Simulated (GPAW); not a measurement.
# HfMoC2 (P4/mmm) in GPAW: equation of state with r2SCAN

Aim: the equation of state of HfMoC2 with r2SCAN.

Everything below comes from runs of GPAW 26.7.0. Logs are shortened: lines on timing, memory, paths and dates and some standing lists are left out, and cuts for length are marked. The log counts tension as positive stress, the text compression.

### 1 The crystal as given

Symmetry: P4/mmm, No. 123, tetragonal system. Conventional cell: a = 3.191 Å, b = 3.191 Å, c = 4.485 Å, α = 90.00°, β = 90.00°, γ = 90.00°. Hf (site symmetry 4/mmm) is surrounded by 6 C at 2.24 to 2.26 Å. Around Mo (site symmetry 4/mmm) lie 6 C at 2.24 to 2.26 Å. C (site symmetry 4/mmm) has 2 Mo at 2.24 Å and 4 Hf at 2.26 Å as nearest neighbours. C (site symmetry 4/mmm) is surrounded by 2 Hf at 2.24 Å and 4 Mo at 2.26 Å.

The cell comes from a database or a generator and needn't be the stable form of this composition.

### 2 Equation of state, r2SCAN

The input, run.py:

```python
from ase import Atoms
from ase.eos import EquationOfState
from ase.io import Trajectory
from ase.units import GPa
from ase.parallel import parprint
from gpaw import GPAW, PW

atoms = Atoms(['Hf', 'Mo', 'C', 'C'],
              cell=[[3.191423, 0.0, 0.0],
                    [0.0, 3.191423, 0.0],
                    [0.0, 0.0, 4.485164]],
              scaled_positions=[[0.0, 0.0, 0.0],
                                [0.5, 0.5, 0.5],
                                [0.5, 0.5, 0.0],
                                [0.0, 0.0, 0.5]],
              pbc=True)

traj = Trajectory('eos.traj', 'w')
volumes, energies = [], []
for x in [0.94, 0.96, 0.98, 1.0, 1.02, 1.04, 1.06]:
    a = atoms.copy()
    a.set_cell(atoms.cell * x**(1 / 3), scale_atoms=True)
    calc = GPAW(mode=PW(800),
                xc='MGGA_X_R2SCAN+MGGA_C_R2SCAN',
                kpts={'size': (7, 7, 5), 'gamma': True},
                occupations={'name': 'fermi-dirac', 'width': 0.05},
                nbands=33,
                convergence={'density': 1e-05, 'energy': 1e-05},
                maxiter=150,
                txt=f'eos-{x:.2f}.txt')
    a.calc = calc
    energies.append(a.get_potential_energy(force_consistent=True))
    volumes.append(a.get_volume())
    p = -a.get_stress()[:3].mean() / GPa
    calc.write(f'eos-{x:.2f}.gpw')
    traj.write(a)
    parprint(f'{x:.2f} {volumes[-1]:10.4f} A^3 {energies[-1]:14.6f} eV {p:9.3f} GPa', flush=True)

v0, e0, B = EquationOfState(volumes, energies, eos='birchmurnaghan').fit()
parprint(f'V0 = {v0:.4f} A^3, E0 = {e0:.6f} eV, B0 = {B / GPa:.2f} GPa')
```

Potentials or basis: GPAW PAW data sets (gpaw-data 1.2.1), pw.

Run with:

```sh
$ OMP_NUM_THREADS=1 mpirun -n 4 gpaw python run.py
```

The program printed:

```text
__  _  _
 | _ |_)|_||  |
 |__||  | ||/\| - 26.7.0

Input parameters:
  mode=PW(ecut=800.0),
  convergence={'density': 1e-05, 'energy': 1e-05},
  kpts=MonkhorstPack(size=(7, 7, 5), gamma=True),
  maxiter=150,
  nbands=33,
  occupations=Occupations(name='fermi-dirac', width=0.05),
  xc=XC(name='MGGA_X_R2SCAN+MGGA_C_R2SCAN')

Diagonalizing LCAO Hamiltonian
Converting LCAO to pw mode
   .-------.
  /|       |
 * |       |
 | |  Mo   |
 | |       |
 C .-------.
 |/   C   /
 Hf------*

Atoms  # Å, Bohr magnetons
|   | symbol |        x |        y |        z |    initial magnetic moments |
|---|--------|----------|----------|----------|-----------------------------|
| 0 |     Hf | 0.000000 | 0.000000 | 0.000000 | ( 0.0000,  0.0000,  0.0000) |
| 1 |     Mo | 1.563137 | 1.563137 | 2.196802 | ( 0.0000,  0.0000,  0.0000) |
| 2 |      C | 1.563137 | 1.563137 | 0.000000 | ( 0.0000,  0.0000,  0.0000) |
| 3 |      C | 0.000000 | 0.000000 | 2.196802 | ( 0.0000,  0.0000,  0.0000) |

Unit cell  # Å
| periodic |        x |        y |        z |  lengths |    angles |
|----------|----------|----------|----------|----------|-----------|
|      yes | 3.126274 | 0.000000 | 0.000000 | 3.126274 | 90.000000 |
|      yes | 0.000000 | 3.126274 | 0.000000 | 3.126274 | 90.000000 |
|      yes | 0.000000 | 0.000000 | 4.393604 | 4.393604 | 90.000000 |

Number of symmetries: 16
Symmetry operations  # r_c * U_cc + t_c -> r_c
|    | kind |            matrix            |
|----|------|------------------------------|
|  0 |  E   |  1, 0, 0,  0, 1, 0,  0, 0, 1 |
|  1 |  σ   |  1, 0, 0,  0, 1, 0,  0, 0,-1 |
|  2 |  σ   |  1, 0, 0,  0,-1, 0,  0, 0, 1 |
|  3 |  C2  |  1, 0, 0,  0,-1, 0,  0, 0,-1 |
|  4 |  σ   |  0, 1, 0,  1, 0, 0,  0, 0, 1 |
|  5 |  C2  |  0, 1, 0,  1, 0, 0,  0, 0,-1 |
|  6 |  C4  |  0, 1, 0, -1, 0, 0,  0, 0, 1 |
|  7 |  S4  |  0, 1, 0, -1, 0, 0,  0, 0,-1 |
|  8 |  C4  |  0,-1, 0,  1, 0, 0,  0, 0, 1 |
|  9 |  S4  |  0,-1, 0,  1, 0, 0,  0, 0,-1 |
| 10 |  σ   |  0,-1, 0, -1, 0, 0,  0, 0, 1 |
| 11 |  C2  |  0,-1, 0, -1, 0, 0,  0, 0,-1 |
| 12 |  σ   | -1, 0, 0,  0, 1, 0,  0, 0, 1 |
| 13 |  C2  | -1, 0, 0,  0, 1, 0,  0, 0,-1 |
| 14 |  C2  | -1, 0, 0,  0,-1, 0,  0, 0, 1 |
| 15 |  i   | -1, 0, 0,  0,-1, 0,  0, 0,-1 |

BZ-sampling:
  Number of BZ points: 245
  Number of IBZ points: 30

  Monkhorst-Pack size: [7, 7, 5]
  Monkhorst-Pack shift: [0, 0, 0]

K-points  # in reciprocal-cell coordinates
|     |                                coordinates |     weight |
|-----|--------------------------------------------|------------|
|   0 | (  0.00000000,   0.00000000,   0.00000000) | 0.00408163 |
|   1 | (  0.00000000,   0.00000000,   0.20000000) | 0.00816327 |
|   2 | (  0.00000000,   0.00000000,   0.40000000) | 0.00816327 |
|   3 | (  0.14285714,   0.00000000,   0.00000000) | 0.01632653 |
|   4 | (  0.14285714,   0.00000000,   0.20000000) | 0.03265306 |
|   5 | (  0.14285714,   0.00000000,   0.40000000) | 0.03265306 |
|   6 | (  0.14285714,   0.14285714,   0.00000000) | 0.01632653 |
|   7 | (  0.14285714,   0.14285714,   0.20000000) | 0.03265306 |
|   8 | (  0.14285714,   0.14285714,   0.40000000) | 0.03265306 |
|   9 | (  0.28571429,   0.00000000,   0.00000000) | 0.01632653 |
| ... |                                            |            |
|  29 | (  0.42857143,   0.42857143,   0.40000000) | 0.03265306 |

Plane wave coefficients: 2222
Cutoff: 800.0 eV

Spin-components: 1 (collinear spins)
Bands:           33
Projectors:      22
Spin-degeneracy: 2
Datatype:        complex128

Parallelization:
  kpt:    4
  domain: 1
  band:   1

Density:
  Valence electrons: 34.0
  Components: 1
  Grid points: [21 21 30]
  Charge: 0.0  # |e|

Potential:
  Grid points: [21 21 30]

species:
  Hf:
    name:    Hafnium
    Z:       72.0
    valence: 12
    core:    60
    charge:  0.0  # [|e|]
    compensation charges:
      type: gauss
      rc: 0.41  # [Å]
      lmax: 2
    cutoffs:
      filter: 2.36  # [Å]
      core: 4.02  # [Å]
    projectors
    | kind |    occ | energy [eV] | rcut [Å] |
    |------|--------|-------------|----------|
    |   5s |  2.000 |     -66.831 |    1.397 |
    |   6s |  2.000 |      -5.097 |    1.397 |
    |   5p |  6.000 |     -35.599 |    1.307 |
    |   6p |  0.000 |      -1.401 |    1.307 |
    |   5d |  2.000 |      -2.699 |    1.334 |
    |    d |        |      24.513 |    1.334 |

    Using partial waves for Hf as LCAO basis

  Mo:
    name:    Molybdenum
    Z:       42.0
    valence: 14
    core:    28
    charge:  0.0  # [|e|]
    compensation charges:
      type: gauss
      rc: 0.38  # [Å]
      lmax: 2
    cutoffs:
      filter: 2.16  # [Å]
      core: 1.42  # [Å]
    projectors
    | kind |    occ | energy [eV] | rcut [Å] |
    |------|--------|-------------|----------|
    |   4s |  2.000 |     -64.307 |    1.238 |
    |   5s |  1.000 |      -4.084 |    1.238 |
    |   4p |  6.000 |     -38.491 |    1.296 |
    |   5p |  0.000 |      -1.044 |    1.296 |
    |   4d |  5.000 |      -3.754 |    1.296 |
    |    d |        |      23.458 |    1.296 |

    Using partial waves for Mo as LCAO basis

  C:
    name:    Carbon
    Z:       6.0
    valence: 4
    core:    2
    charge:  0.0  # [|e|]
    compensation charges:
      type: gauss
      rc: 0.20  # [Å]
      lmax: 2
    cutoffs:
      filter: 1.14  # [Å]
      core: 1.14  # [Å]
    projectors
    | kind |    occ | energy [eV] | rcut [Å] |
    |------|--------|-------------|----------|
    |   2s |  2.000 |     -13.751 |    0.635 |
    |   2p |  2.000 |      -5.284 |    0.635 |
    |    s |        |      13.461 |    0.635 |
    |    p |        |      21.927 |    0.635 |
    |    d |        |       0.000 |    0.635 |

    Using partial waves for C as LCAO basis

Reference energy: -522075.444138  # eV

eigensolver:
  PPCG
  Converge bands: occupied
  niter=2

density mixing:
  MSR1-Mixer
  Pratt-step length: 0.05
  Maximum mixing coefficient: 0.75
  Old densities: 10
  SVD Regularization: 0.005
  Good broyden scale: 1.0
  Trust region scale: 1.0
  Backstep threshold: 4.0
  History deletion threshold: 6.0
  Fourier metric: weight=20.0, sigma=0.015

occupation numbers:
  Fermi-Dirac:
    width: 0.0500  # eV

poisson solver:
  ecut: 6400.0  # eV

xc functional:
  name: MGGA_X_R2SCAN+MGGA_C_R2SCAN with 2 nearest neighbor stencil

convergence criteria:
- Maximum integral of absolute [dens]ity change: 1e-05 electrons / valence electron
- Maximum [total energy] change in last 3 cyles: 1e-05 eV / valence electron
- Maximum integral of absolute [eigenst]ate change: 4e-08 eV^2 / valence electron
maximum number of iterations: 150

SCF iterations
|iter     | |      energy | eigst |  dens |
|---------|-|-------------|-------|-------|
|iter:   1| |  -78.854564 | +0.34 |       |
|iter:   2| |  -69.072713 | -1.30 | -0.79 |
|iter:   3| |  -65.066395 | -0.63 | -0.85 |
|iter:   4| |  -64.766561 | -1.85 | -1.32 |
|iter:   5| |  -64.776609 | -2.96 | -1.68 |
|iter:   6| |  -64.812804 | -2.60 | -1.95 |
|iter:   7| |  -64.805369 | -4.01 | -2.28 |
|iter:   8| |  -64.805038 | -4.32 | -2.79 |
|iter:   9| |  -64.805051c| -5.70 | -3.30 |
|iter:  10| |  -64.805059c| -6.51 | -4.02 |
|iter:  11| |  -64.805060c| -7.53c| -4.45 |
|iter:  12| |  -64.805060c| -8.37c| -5.10c|

Converged in 12 steps
Energy contributions relative to reference atoms: (reference = -522075.444138)

Energy contributions:
  Kinetic:          39.693721
  Coulomb:         -41.441837
  Zero:             -0.719968
  External:          0.000000
  Xc:              -62.330788
  Entropy:          -0.012376
  Spinorbit:         0.000000
  ----------------------------
  Free energy:     -64.811248
  Extrapolated:    -64.805060

dipole moment: (-17.474533, -17.474533, -24.552184)  # |e|*Ang

Fermi level: 13.710
Eigenvalues  # (at kpt = [0.000, 0.000, 0.000])
| band index |      eig [eV] | occ [0-2] |
|------------|---------------|-----------|
|          0 |       -50.344 |     2.000 |
|        ... |               |           |
|         10 |         9.393 |     2.000 |
|         11 |         9.768 |     2.000 |
|         12 |        12.266 |     2.000 |
|         13 |        12.266 |     2.000 |
|         14 |        12.367 |     2.000 |
|         15 |        12.367 |     2.000 |
[... 8 lines left out ...]
|         24 |        18.901 |     0.000 |
|         25 |        22.281 |     0.000 |
|        ... |               |           |
|         32 |        42.835 |     0.000 |

No gap
No difference between direct/indirect transitions

Stress tensor  # eV/Ang^3
|         x |         y |         z |
|-----------|-----------|-----------|
| -0.112206 |  0.000000 |  0.000000 |
|  0.000000 | -0.112206 |  0.000000 |
|  0.000000 |  0.000000 | -0.110061 |

# Writing to eos-0.94.gpw (mode='')
```

Wall time 4.7 min (4 MPI ranks of Arm Neoverse V2, shared host); peak memory 0.78 GiB.

What came out:

* Equilibrium volume: 11.36 Å³/atom (rough: see the caveat)
* Bulk modulus at fixed shape and positions: 286 GPa (rough)

Energy against volume, from the lowest point:
| volume (Å³/atom) | energy (meV/atom) |
| --- | --- |
| 10.735 | 33.14 |
| 10.964 | 12.60 |
| 11.192 | 1.86 |
| 11.421 | 0.00 |
| 11.649 | 6.14 |
| 11.877 | 19.42 |
| 12.106 | 39.28 |

Caveat: the cell was scaled at fixed shape and fractional positions, which overstates the stiffness of a crystal with free parameters, most of all of layers and chains; the PAW data sets were made with another functional, which shifts forces and pressure a little.
